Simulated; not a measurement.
# SnO: other elements on the same sites

What happens to the structure of SnO under Sn → Ni? Each swap replaces an element on all its sites; cell and atoms are relaxed again.

Computed with an electronic-structure code (DFT PBEsol, scalar-relativistic, plane waves, PAW, unless a step's input says otherwise).

3 further runs of the same task are left out: 3 set aside as unsound or not needed. Runs told in other sessions of the task aren't counted.

**1. The system as given**

The structure is tetragonal, space group P4/nmm (No. 129). The conventional cell has a = 3.805 Å, b = 3.805 Å, c = 4.753 Å, α = 90.00°, β = 90.00°, γ = 90.00°. Sn (site symmetry 4mm) is surrounded by 4 O at 2.22 Å. O (site symmetry -4m2) is surrounded by 4 Sn at 2.22 Å.

As a file:

```
Sn O
1.0
     3.80529    0.00000    0.00000
     0.00000    3.80529    0.00000
     0.00000    0.00000    4.75343
Sn O
2 2
Cartesian
  0.0000 1.9026 1.1522
  1.9026 0.0000 3.6012
  1.9026 1.9026 0.0000
  0.0000 0.0000 0.0000
```

It goes back to an entry of the Materials Project, which need not be the stable form.

This cell was relaxed beforehand with the same method: volume 17.21 Å³/atom, gap on the mesh none (metal).

**2. Sn → Ni: the starting cell**

The start of NiO: fractional positions of relaxed SnO, cell scaled by 0.953, a guess from tabulated radii. Atoms that may carry a moment start with parallel spins.

**3. A first look at the start (NiO)**

Contents of input.yaml:

```yaml
crystal:
  lattice:
    - [3.62514233, 0.0, 0.0]
    - [0.0, 3.62514233, 0.0]
    - [0.0, 0.0, 4.5283928849]
  atoms:
    - { symbol: Ni, position: [0.0, 0.5, 0.2423994226], spin: 2.0 }
    - { symbol: Ni, position: [0.5, 0.0, 0.7576005774], spin: 2.0 }
    - { symbol: O, position: [0.5, 0.5, 0.0] }
    - { symbol: O, position: [0.0, 0.0, 0.0] }
basis:
  ecutwfc: 420
kpoints:
  mp_grid: { grid: [6, 6, 4] }
hamiltonian:
  xc: pbesol
scf:
  occupations: { method: gaussian, width: 0.1 }
  lower_state_search: "off"
output:
  forces: true
  stress: true
  eigenvalues: true
  populations: true
magnetization:
  spin_polarized: true
```

Run with:

```console
> dft run input.yaml --threads 1 --pin off --max-ram 2560MiB --backend cpu --events-out ev --progress --plain --runs-dir out
```

Log, cut to the lines that bear on the results:

```text
[...]
SCF converged after 17 iterations
Magnetization: 2.9173 μB (25.4586 up, 22.5414 down)
Absolute magnetization: 3.0381 μB (∫|ρ↑−ρ↓|, with the PAW one-centre terms)
Spin contamination: 0.0376 ħ² per cell (⟨S²⟩ above its minimum at these occupations)
Per-site moments (μB) at R_I (Å): [(1.095672030447431, 0.8741025103504007), (1.0956720304474306, 0.8741025103504007), (0.33855909356300773, 0.8741025103504007), (0.3385590935630079, 0.8741025103504007)]
Free energy (F): -12725.185888 eV
[...]
E sigma→0 (E₀):  -12725.173149 eV
Entropy (-TS):   -0.025478 eV (-6.370 meV/atom)
Fermi energy:    6.432076 eV
[...]
--- Forces (eV/Å), atoms counted from 1 ---
  atom   1  Ni     0.00000000     0.00000000    -3.33497613
  atom   2  Ni     0.00000000     0.00000000     3.33497613
  atom   3  O      0.00000000     0.00000000    -0.00000000
  atom   4  O      0.00000000     0.00000000     0.00000000
[...]
--- Stress (GPa, compression-positive) ---
      -21.142352       0.000000       0.000000
        0.000000     -21.142352       0.000000
        0.000000       0.000000     -27.957342
  P = ⅓ Tr σ = -23.4140 GPa (-234.140 kbar)
--- Band table (eV; the first three rows and the last of 60) ---
[...]
--- Löwdin populations: 4 sites ---
  site symbol       q [e]    m [muB]
     0     Ni     17.1239     1.0529
     1     Ni     17.1239     1.0529
     2      O      6.7237     0.4165
     3      O      6.7237     0.4165
  spilling = 0.006351 (of n_electrons = 48.000000)
```

Run time: 11 s. Hardware: 1 thread of Intel Xeon at 2.70GHz, shared host; peak memory 0.4 GiB.

Per atom:

| atom | moment in the atom's sphere (μB) | Löwdin electrons |
| --- | --- | --- |
| Ni1 | 1.10 | 17.12 |
| Ni2 | 1.10 | 17.12 |
| O3 | 0.34 | 6.72 |
| O4 | 0.34 | 6.72 |

The Löwdin counts miss 0.30 of the 48 electrons, which the atomic orbitals do not span, so they are no charges.

Read-out: pressure -23.4 GPa, largest force 3.33 eV/Å, gap on this mesh none (metal). With stress or forces this large, a rough relaxation on a coarse mesh goes ahead of the careful one.

**4. Rough relaxation on the coarse mesh (NiO)**

Contents of input.yaml:

```yaml
crystal:
  lattice:
    - [3.62514233, 0.0, 0.0]
    - [0.0, 3.62514233, 0.0]
    - [0.0, 0.0, 4.5283928849]
  atoms:
    - { symbol: Ni, position: [0.0, 0.5, 0.2423994226], spin: 1.21 }
    - { symbol: Ni, position: [0.5, 0.0, 0.7576005774], spin: 1.21 }
    - { symbol: O, position: [0.5, 0.5, 0.0], spin: 0.37 }
    - { symbol: O, position: [0.0, 0.0, 0.0], spin: 0.37 }
basis:
  ecutwfc: 420
kpoints:
  mp_grid: { grid: [6, 6, 4] }
hamiltonian:
  xc: pbesol
scf:
  occupations: { method: gaussian, width: 0.1 }
output:
  forces: true
  stress: true
  eigenvalues: true
  populations: true
magnetization:
  spin_polarized: true
relax:
  adjacent_minimum: "off"
  f_tol: 0.05
  max_steps: 60
  cell: { stress_tol: 0.5 }
```

Run with:

```console
> dft run input.yaml --threads 1 --pin off --max-ram 2560MiB --backend cpu --events-out ev --progress --plain --runs-dir out
```

Log:

```text
Warning: RAYON_NUM_THREADS=1 ignored (pool sized by the plan → 1); use --threads N
Engine: dft, x86_64-unknown-linux-gnu
Pseudopotentials: kind: paw
Pseudopotential: Ni, paw, valence charge 18, recommended cutoff 420 eV (normal), Ni.paw
Pseudopotential: O, paw, valence charge 6, recommended cutoff 420 eV (normal), O.paw
Functional definition: PBEsol
  exchange = pbesol_x
  correlation = pbesol_c
Crystal: 4 atoms, lattice volume = 59.511 Å³
Basis set: ecut = 420 eV, 1199 PW (Γ), exchange–correlation on 50×50×64 points (8 copies of the dense FFT grid, shifted against one another)
Bands: 31, of which v1, the nominal top of the filled ones, is band 24 counted from 1 (23 counted from 0)
Symmetry: 16 space group operations
Space group: P4/nmm (ITA 129), of the structure as read, at distance tolerance 3.9e-5 Å
Magnetic group: BNS 129.411 (UNI 1071), of the structure as read, at distance tolerance 3.9e-5 Å
k-points: 30 of 144
Non-local potential: Ni, projectors of the file, l = 0: 3, l = 1: 2, l = 2: 3, l = 3: 1
Non-local potential: O, projectors of the file, l = 0: 2, l = 1: 2, l = 2: 1
PAW form: soft (Blöchl's): semilocal exchange-correlation on the pseudo side does not see the compensation charge
PAW frozen core: Ni, regenerated for the run's functional, and the local potential with it (the file was generated under x = pbe(κ = 0.804, μ = 0.2195149727645171), c = pbe(β = 0.06672455060314922))
PAW frozen core: O, regenerated for the run's functional, and the local potential with it (the file was generated under x = pbe(κ = 0.804, μ = 0.2195149727645171), c = pbe(β = 0.06672455060314922))
PAW one-centre angular grid: Ni, 590 points (default); XC on 64 Gauss nodes
PAW one-centre angular grid: O, 110 points (default); XC on 64 Gauss nodes
Initial density: superposition of atomic densities (chi_scale 0.1, normalization cell, long waves kept (reshape's long-wave potential 0.18 eV rms))
Starting moments: Σ|m| = 3.16 μB on 4 of 4 sites
Initial wavefunctions: pseudopotential atomic-orbital guess
Functional: x = pbesol(κ = 0.804, μ = 0.12345679012345678), c = pbesol(β = 0.046)
SCF iter   1: F=—  HF=-12725.685211 eV  |F-HF|=—  |Δ(HF+E_count)|=         —  Δρ=1.46e-1 (↑1.05e-1 ↓1.46e-1)  dr2=3.07e1  dr2_m=3.58e-1  M=2.244 μB ∫|m|=2.301 μB  β_m=0.30  ethr=3.10e-3  ⟨swp⟩=5.2  Hψ=6880  notcnv=0
Mixer restart at iter 1: flushing history
preconditioner: auto → Kerker (q_TF=auto, 2.632 Å⁻¹)  [metal: Δε(μ)=0.014 eV  Ē_g=8.803 eV  σ=0.100 eV  W_gap=0.08  n_scr=18 (ndim 8)  ℏωp=27.2 eV  f_vac=0.030  D(μ)=3.54/eV (n_scr^D=36)]
spin=Collinear: Kerker preconditioning applied to the charge; magnetization (m = ρ↑ − ρ↓) channel mixes plain (no charge-response kernel on spin).
SCF iter   2: F=—  HF=-12724.501014 eV  |F-HF|=—  |Δ(HF+E_count)|=    1.18e0  Δρ=4.54e-2 (↑3.34e-2 ↓4.54e-2)  dr2=4.30e0  dr2_m=7.62e-2  M=2.434 μB ∫|m|=2.487 μB  β_m=0.35  ethr=3.10e-3  ⟨swp⟩=3.1  Hψ=4407  notcnv=0  defer=98
SCF iter   3: F=—  HF=-12724.303178 eV  |F-HF|=—  |Δ(HF+E_count)|=   1.98e-1  Δρ=2.37e-2 (↑1.70e-2 ↓2.37e-2)  dr2=1.11e0  dr2_m=2.77e-2  M=2.456 μB ∫|m|=2.522 μB  β_m=0.46  ethr=3.10e-3  ⟨swp⟩=2.7  Hψ=3370  notcnv=0  defer=96
SCF iter   4: F=—  HF=-12724.792751 eV  |F-HF|=—  |Δ(HF+E_count)|=   4.90e-1  Δρ=1.35e-2 (↑1.30e-2 ↓1.35e-2)  dr2=2.19e-1  dr2_m=5.65e-3  M=2.503 μB ∫|m|=2.582 μB  β_m=0.73  ethr=2.31e-3  ⟨swp⟩=2.0  Hψ=2719  notcnv=0  defer=99
SCF iter   5: F=—  HF=-12725.137374 eV  |F-HF|=—  |Δ(HF+E_count)|=         —  Δρ=1.63e-2 (↑8.90e-3 ↓1.63e-2)  dr2=1.12e-1  dr2_m=6.31e-2  M=2.753 μB ∫|m|=2.843 μB  β_m=0.73  ethr=4.56e-4  ⟨swp⟩=2.1  Hψ=3455  notcnv=0  defer=100
Mixer restart at iter 5: flushing history
SCF iter   6: F=—  HF=-12725.199462 eV  |F-HF|=—  |Δ(HF+E_count)|=   6.21e-2  Δρ=9.70e-3 (↑9.70e-3 ↓5.62e-3)  dr2=3.84e-2  dr2_m=2.84e-2  M=2.855 μB ∫|m|=2.952 μB  β_m=0.86  ethr=2.34e-4  ⟨swp⟩=2.1  Hψ=3251  notcnv=0  defer=102
SCF iter   7: F=—  HF=-12725.205675 eV  |F-HF|=—  |Δ(HF+E_count)|=   6.21e-3  Δρ=1.40e-2 (↑3.72e-3 ↓1.40e-2)  dr2=9.64e-2  dr2_m=2.38e-2  M=2.982 μB ∫|m|=3.093 μB  β_m=0.54  ethr=8.00e-5  ⟨swp⟩=2.0  Hψ=3866  notcnv=0  defer=102
SCF iter   8: F=—  HF=-12725.184638 eV  |F-HF|=—  |Δ(HF+E_count)|=   2.10e-2  Δρ=2.72e-3 (↑1.94e-3 ↓2.72e-3)  dr2=7.99e-3  dr2_m=3.29e-4  M=2.984 μB ∫|m|=3.100 μB  β_m=0.76  ethr=8.00e-5  ⟨swp⟩=2.0  Hψ=3527  notcnv=0  defer=102
SCF iter   9: F=—  HF=-12725.185552 eV  |F-HF|=—  |Δ(HF+E_count)|=   9.14e-4  Δρ=2.27e-3 (↑6.50e-4 ↓2.27e-3)  dr2=3.34e-3  dr2_m=5.00e-4  M=2.961 μB ∫|m|=3.080 μB  β_m=0.88  ethr=1.66e-5  ⟨swp⟩=1.6  Hψ=2639  notcnv=0  defer=99
SCF iter  10: F=—  HF=-12725.185867 eV  |F-HF|=—  |Δ(HF+E_count)|=   3.16e-4  Δρ=2.77e-4 (↑1.74e-4 ↓2.77e-4)  dr2=2.33e-4  dr2_m=9.30e-6  M=2.934 μB ∫|m|=3.054 μB  β_m=0.94  ethr=6.96e-6  ⟨swp⟩=2.0  Hψ=2681  notcnv=0  defer=99
SCF iter  11: F=—  HF=-12725.185877 eV  |F-HF|=—  |Δ(HF+E_count)|=   9.46e-6  Δρ=3.59e-4 (↑3.59e-4 ↓9.36e-5)  dr2=3.81e-5  dr2_m=2.28e-5  M=2.930 μB ∫|m|=3.050 μB  β_m=0.97  ethr=4.85e-7  ⟨swp⟩=2.0  Hψ=2694  notcnv=0  defer=99
SCF iter  12: F=—  HF=-12725.185887 eV  |F-HF|=—  |Δ(HF+E_count)|=   1.08e-5  Δρ=2.41e-5 (↑2.30e-5 ↓2.41e-5)  dr2=2.33e-6  dr2_m=8.71e-8  M=2.921 μB ∫|m|=3.041 μB  β_m=0.98  ethr=7.93e-8  ⟨swp⟩=2.1  Hψ=2764  notcnv=0  defer=99
SCF iter  13: F=—  HF=-12725.185888 eV  |F-HF|=—  |Δ(HF+E_count)|=   5.96e-7  Δρ=4.57e-5 (↑3.77e-5 ↓4.57e-5)  dr2=5.14e-7  dr2_m=8.04e-7  M=2.918 μB ∫|m|=3.038 μB  β_m=0.99  ethr=4.85e-9  ⟨swp⟩=2.3  Hψ=2636  notcnv=0  defer=99
SCF iter  14: F=—  HF=-12725.185888 eV  |F-HF|=—  |Δ(HF+E_count)|=   1.64e-7  Δρ=1.25e-5 (↑1.01e-5 ↓1.25e-5)  dr2=6.01e-8  dr2_m=5.66e-8  M=2.917 μB ∫|m|=3.038 μB  β_m=1.00  ethr=1.07e-9  ⟨swp⟩=2.0  Hψ=2592  notcnv=0  defer=99
SCF iter  15: F=—  HF=-12725.185888 eV  |F-HF|=—  |Δ(HF+E_count)|=   7.57e-9  Δρ=4.40e-6 (↑3.34e-6 ↓4.40e-6)  dr2=5.44e-9  dr2_m=7.18e-9  M=2.917 μB ∫|m|=3.038 μB  β_m=1.00  ethr=1.25e-10  ⟨swp⟩=2.0  Hψ=2677  notcnv=0  defer=99
SCF iter  16: F=-12725.185888 eV  HF=-12725.185888 eV  |F-HF|=1.13e-9  |Δ(HF+E_count)|=  2.87e-10  Δρ=1.44e-6 (↑5.26e-7 ↓1.44e-6)  dr2=1.91e-9  dr2_m=1.73e-10  M=2.917 μB ∫|m|=3.037 μB  ethr=1.13e-11  ⟨swp⟩=7.3  Hψ=7432  notcnv=0
SCF 1 converged in 16 iterations: F = -12725.185888 eV  dr2 = 1.91e-9
relax step   1: F+E_penalty+E_count = -12725.18588818 eV  Δ(F+E_penalty+E_count) = +0.000e0 eV  max|allowed force component| = 3.335e0 eV/Å  Δτ_max = 0.0000 Å  P = -23.414 GPa  Ω = 59.511 Å³  (16 SCF iters, dr2 threshold 1.00e-7 eV, accepted)
[... from here on, the SCF cycles and remarks between the steps are left out ...]
relax step   2: F+E_penalty+E_count = -12726.36181914 eV  Δ(F+E_penalty+E_count) = -1.176e0 eV  max|allowed force component| = 2.710e0 eV/Å  Δτ_max = 0.0903 Å  P = -18.119 GPa  Ω = 55.198 Å³  energy of the carried Pulay correction = +1.280e-2 eV  (11 SCF iters, dr2 threshold 4.00e-7 eV, accepted)
relax step   3: F+E_penalty+E_count = -12727.63188611 eV  Δ(F+E_penalty+E_count) = -1.270e0 eV  max|allowed force component| = 1.600e0 eV/Å  Δτ_max = 0.1949 Å  P = -1.416 GPa  Ω = 50.394 Å³  energy of the carried Pulay correction = +2.825e-2 eV  (10 SCF iters, dr2 threshold 4.00e-7 eV, accepted)
relax step   4: F+E_penalty+E_count = -12728.20499794 eV  Δ(F+E_penalty+E_count) = -5.731e-1 eV  max|allowed force component| = 7.321e-1 eV/Å  Δτ_max = 0.1970 Å  P = +2.586 GPa  Ω = 50.215 Å³  energy of the carried Pulay correction = +2.885e-2 eV  (11 SCF iters, dr2 threshold 4.00e-7 eV, accepted)
relax step   5: F+E_penalty+E_count = -12728.37684366 eV  Δ(F+E_penalty+E_count) = -1.718e-1 eV  max|allowed force component| = 7.579e-2 eV/Å  Δτ_max = 0.1953 Å  P = -3.061 GPa  Ω = 51.235 Å³  energy of the carried Pulay correction = +2.545e-2 eV  (12 SCF iters, dr2 threshold 4.00e-7 eV, accepted)
relax step   6: F+E_penalty+E_count = -12728.40778545 eV  Δ(F+E_penalty+E_count) = -3.094e-2 eV  max|allowed force component| = 3.537e-2 eV/Å  Δτ_max = 0.0478 Å  P = -1.956 GPa  Ω = 49.467 Å³  energy of the carried Pulay correction = +3.139e-2 eV  (11 SCF iters, dr2 threshold 4.00e-7 eV, accepted)
relax step   7: F+E_penalty+E_count = -12728.45782939 eV  Δ(F+E_penalty+E_count) = -5.004e-2 eV  max|allowed force component| = 2.987e-2 eV/Å  Δτ_max = 0.0516 Å  P = -0.263 GPa  Ω = 46.083 Å³  energy of the carried Pulay correction = +4.331e-2 eV  (10 SCF iters, dr2 threshold 4.00e-7 eV, accepted)
relax step   8: F+E_penalty+E_count = -12728.50614919 eV  Δ(F+E_penalty+E_count) = -4.832e-2 eV  max|allowed force component| = 1.155e-2 eV/Å  Δτ_max = 0.0318 Å  P = +0.090 GPa  Ω = 43.308 Å³  energy of the carried Pulay correction = +5.368e-2 eV  (11 SCF iters, dr2 threshold 4.00e-7 eV, accepted)
relax step   9: F+E_penalty+E_count = -12728.53910580 eV  Δ(F+E_penalty+E_count) = -3.296e-2 eV  max|allowed force component| = 1.211e-2 eV/Å  Δτ_max = 0.0324 Å  P = +0.775 GPa  Ω = 40.637 Å³  energy of the carried Pulay correction = +6.420e-2 eV  (17 SCF iters, dr2 threshold 4.00e-7 eV, accepted)
relax step  10: F+E_penalty+E_count = -12728.50109182 eV  Δ(F+E_penalty+E_count) = +3.801e-2 eV  max|allowed force component| = 3.368e-2 eV/Å  Δτ_max = 0.0660 Å  P = -5.744 GPa  Ω = 41.753 Å³  energy of the carried Pulay correction = +5.974e-2 eV  (13 SCF iters, dr2 threshold 4.00e-7 eV, rejected (line search))
relax step  11: F+E_penalty+E_count = -12728.53998741 eV  Δ(F+E_penalty+E_count) = -8.816e-4 eV  max|allowed force component| = 6.216e-3 eV/Å  Δτ_max = 0.0023 Å  P = +0.002 GPa  Ω = 40.614 Å³  energy of the carried Pulay correction = +6.429e-2 eV  (12 SCF iters, accepted)
relax step  12: F+E_penalty+E_count = -12728.52944522 eV  Δ(F+E_penalty+E_count) = +1.054e-2 eV  max|allowed force component| = 6.623e-3 eV/Å  Δτ_max = 0.0000 Å  P = -0.284 GPa  Ω = 40.614 Å³  stress off target by 7.09e-1 GPa  SCF on the basis re-selected at this cell (its energy is not comparable with the rows above)  (11 SCF iters)
relax step  13: F+E_penalty+E_count = -12728.53220984 eV  Δ(F+E_penalty+E_count) = -2.765e-3 eV  max|allowed force component| = 5.319e-2 eV/Å  Δτ_max = 0.0015 Å  P = +0.996 GPa  Ω = 39.307 Å³  energy of the carried Pulay correction = +6.279e-3 eV  (9 SCF iters, dr2 threshold 4.00e-7 eV, rejected (line search))
relax step  14: F+E_penalty+E_count = -12728.53312839 eV  Δ(F+E_penalty+E_count) = -3.683e-3 eV  max|allowed force component| = 1.566e-2 eV/Å  Δτ_max = 0.0096 Å  P = +0.060 GPa  Ω = 40.121 Å³  energy of the carried Pulay correction = +2.362e-3 eV  (10 SCF iters, accepted)
relax step  15: F+E_penalty+E_count = -12728.53115072 eV  Δ(F+E_penalty+E_count) = +1.978e-3 eV  max|allowed force component| = 1.538e-2 eV/Å  Δτ_max = 0.0000 Å  P = -0.014 GPa  Ω = 40.121 Å³  stress off target by 2.03e-1 GPa  SCF on the basis re-selected at this cell (its energy is not comparable with the rows above)  (7 SCF iters)
basis re-selected at this cell: Δ(F+E_penalty+E_count) = +1.978e-3 eV, ΔP = -0.073 GPa vs the last step (what re-selecting the basis moved, of the pressure what is left beyond the Pulay correction that the steps carried, after the strain that the cell walked since its last selection, with what the two solves' SCF thresholds leave and, on support functions, any second-order correction that the steps lacked; it is no measure of the basis error at this ecutwfc). This SCF's stress stands 2.03e-1 GPa from its target on what of the cell is left free (relax.cell.stress_tol is 5.00e-1 GPa) and its largest allowed force component is 1.54e-2 eV/Å (relax.f_tol is 5.00e-2 eV/Å): within both
SCF converged after 7 iterations
Magnetization: 0.3687 μB (24.1844 up, 23.8156 down)
Absolute magnetization: 0.3848 μB (∫|ρ↑−ρ↓|, with the PAW one-centre terms)
Spin contamination: 0.0023 ħ² per cell (⟨S²⟩ above its minimum at these occupations)
Per-site moments (μB) at R_I (Å): [(0.17094859201895707, 0.7778163681938051), (0.1709485920189569, 0.7778163681938051), (0.005937985596891783, 0.7778163681938051), (0.005937985596891498, 0.7778163681938051)]
Free energy (F): -12728.531151 eV
Harris-Foulkes:  -12728.531151 eV  (|F-HF|=1.91e-9)
Internal energy: -12728.517529 eV  (E = F + TS)
E sigma→0 (E₀):  -12728.524340 eV
Entropy (-TS):   -0.013622 eV (-3.405 meV/atom)
Fermi energy:    12.187402 eV
--- Per-component energies (eV) ---
  E_band       = -754.218642
  E_kinetic    = 908.979835
  E_local      = -8831.198575  (includes V_loc(G=0)·N_el)
  E_nonlocal   = 1379.801884
  E_hartree    = 3655.930728
  E_xc         = -310.700301
  E_vxc        = -400.499026  (∫ρ·V_xc dr)
  E_paw        = -3497.692760  (= ΣΔE_a)
  E_vpaw       = -1123.173643  (= ΣTr[D̂ρ^β])
  E_aug_tail   = 0.005487  (compensation charges beyond the density's cutoff)
  E_ewald      = -6034.108980
  E_core_change = 0.465154  (= ΣΔE_core)
  E_smearing   = -0.013622  (= −TS)
  E_closure    = -0.000000  (closes the sum)
  Σ components = -12728.531151   (vs F -12728.531151, Δ=0.00e0)
--- Forces (eV/Å), atoms counted from 1 ---
  atom   1  Ni     0.00000000     0.00000000    -0.01537793
  atom   2  Ni     0.00000000     0.00000000     0.01537793
  atom   3  O      0.00000000     0.00000000    -0.00000000
  atom   4  O      0.00000000     0.00000000     0.00000000
  max |Σ_I F_I| component: 5.55e-17 eV/Å
--- Stress (GPa, compression-positive) ---
        0.081007       0.000000       0.000000
        0.000000       0.081007       0.000000
        0.000000       0.000000      -0.202781
  P = ⅓ Tr σ = -0.0136 GPa (-0.136 kbar)
--- Band table (eV; the first three rows and the last of 60) ---
  k-point 0 ↑: bands = ["-90.8970", "-90.8896", "-51.7411", "-51.7411", "-51.7013", "-51.7013", "-50.8931", "-50.8902", "-8.3061", "-6.7501", "5.3185", "5.3185", "7.5832", "8.3561", "8.3561", "8.4495", "9.0968", "9.5506", "11.1005", "11.2576", "11.2576", "11.3844", "11.3844", "11.4781", "11.6144", "11.8608", "14.4905", "18.3437", "24.1445", "24.1445", "25.2626"]
[... 3 lines left out ...]
--- Relaxed structure (13 steps of the walk, 11 accepted, 2 SCFs on fresh bases) ---
  F+E_penalty+E_count = -12728.53115072 eV   max|allowed force component| = 1.538e-2 eV/Å   (the final SCF, on the basis selected at the relaxed cell)
  cell:  # Å, volume = 40.1209 Å³
    - [3.692155791995207, 9.164905889467436e-34, 0.0]
    - [1.0953180209363522e-33, 3.692155791995207, 0.0]
    - [0.0, 0.0, 2.943138086497108]
  atoms:
    - { symbol: Ni, position: [1.763982951939241e-36, 0.5, 0.1305110152025642] }
    - { symbol: Ni, position: [0.5, -1.2970462881905994e-36, 0.8694889847974359] }
    - { symbol: O, position: [0.5, 0.5, 1.2333728500782063e-33] }
    - { symbol: O, position: [2.62522168729779e-35, 3.891138864571823e-36, -9.781922604068534e-34] }
--- Löwdin populations: 4 sites ---
  site symbol       q [e]    m [muB]
     0     Ni     17.1349     0.1707
     1     Ni     17.1349     0.1707
     2      O      6.7585     0.0148
     3      O      6.7585     0.0148
  spilling = 0.004441 (of n_electrons = 48.000000)
```

It took 2.6 min on 1 thread of Intel Xeon at 2.70GHz, shared host; peak memory 0.43 GiB.

Step by step:

```csv
step,energy from step 1 (eV/cell),largest force component (eV/Å),pressure (GPa),volume (Å³)
1,0.0000,3.3350,-23.41,59.51
2,-1.1759,2.7104,-18.12,55.20
3,-2.4460,1.5996,-1.42,50.39
4,-3.0191,0.7321,2.59,50.22
5,-3.1910,0.0758,-3.06,51.24
6,-3.2219,0.0354,-1.96,49.47
7,-3.2719,0.0299,-0.26,46.08
8,-3.3203,0.0115,0.09,43.31
9,-3.3532,0.0121,0.78,40.64
10,-3.3152,0.0337,-5.74,41.75
11,-3.3541,0.0062,0.00,40.61
12,-3.3436,0.0066,-0.28,40.61
13,-3.3463,0.0532,1.00,39.31
14,-3.3472,0.0157,0.06,40.12
15,-3.3453,0.0154,-0.01,40.12
```

Step 1 is the start. Steps 12, 15 each repeat the geometry before them on a plane-wave basis chosen anew, so the energy can jump there without any move. Steps 10, 13 were tried and not accepted. The walk judges its steps with a correction for the finite basis (Pulay term) that this column leaves out, so accepted steps can climb here and lower ones be refused.

|  | before | after | change |
| --- | --- | --- | --- |
| a (Å) | 3.625 | 3.692 | +1.8 % |
| b (Å) | 3.625 | 3.692 | +1.8 % |
| c (Å) | 4.528 | 2.943 | -35.0 % |
| volume (Å³/atom) | 14.88 | 10.03 | -32.6 % |
| shortest distance (Å) | 2.119 | 1.886 | -11.0 % |
| space group (0.01 Å) | P4/nmm | P4/nmm | same |

Forces and stress were held to the start's 16 operations: a distortion of lower symmetry was not tested.

Site by site:

| atom | moment in the atom's sphere (μB) | Löwdin electrons |
| --- | --- | --- |
| Ni1 | 0.17 | 17.14 |
| Ni2 | 0.17 | 17.14 |
| O3 | 0.01 | 6.76 |
| O4 | 0.01 | 6.76 |

The Löwdin counts miss 0.21 of the 48 electrons, which the atomic orbitals do not span, so they are no charges.

[end of part 1 of 2]
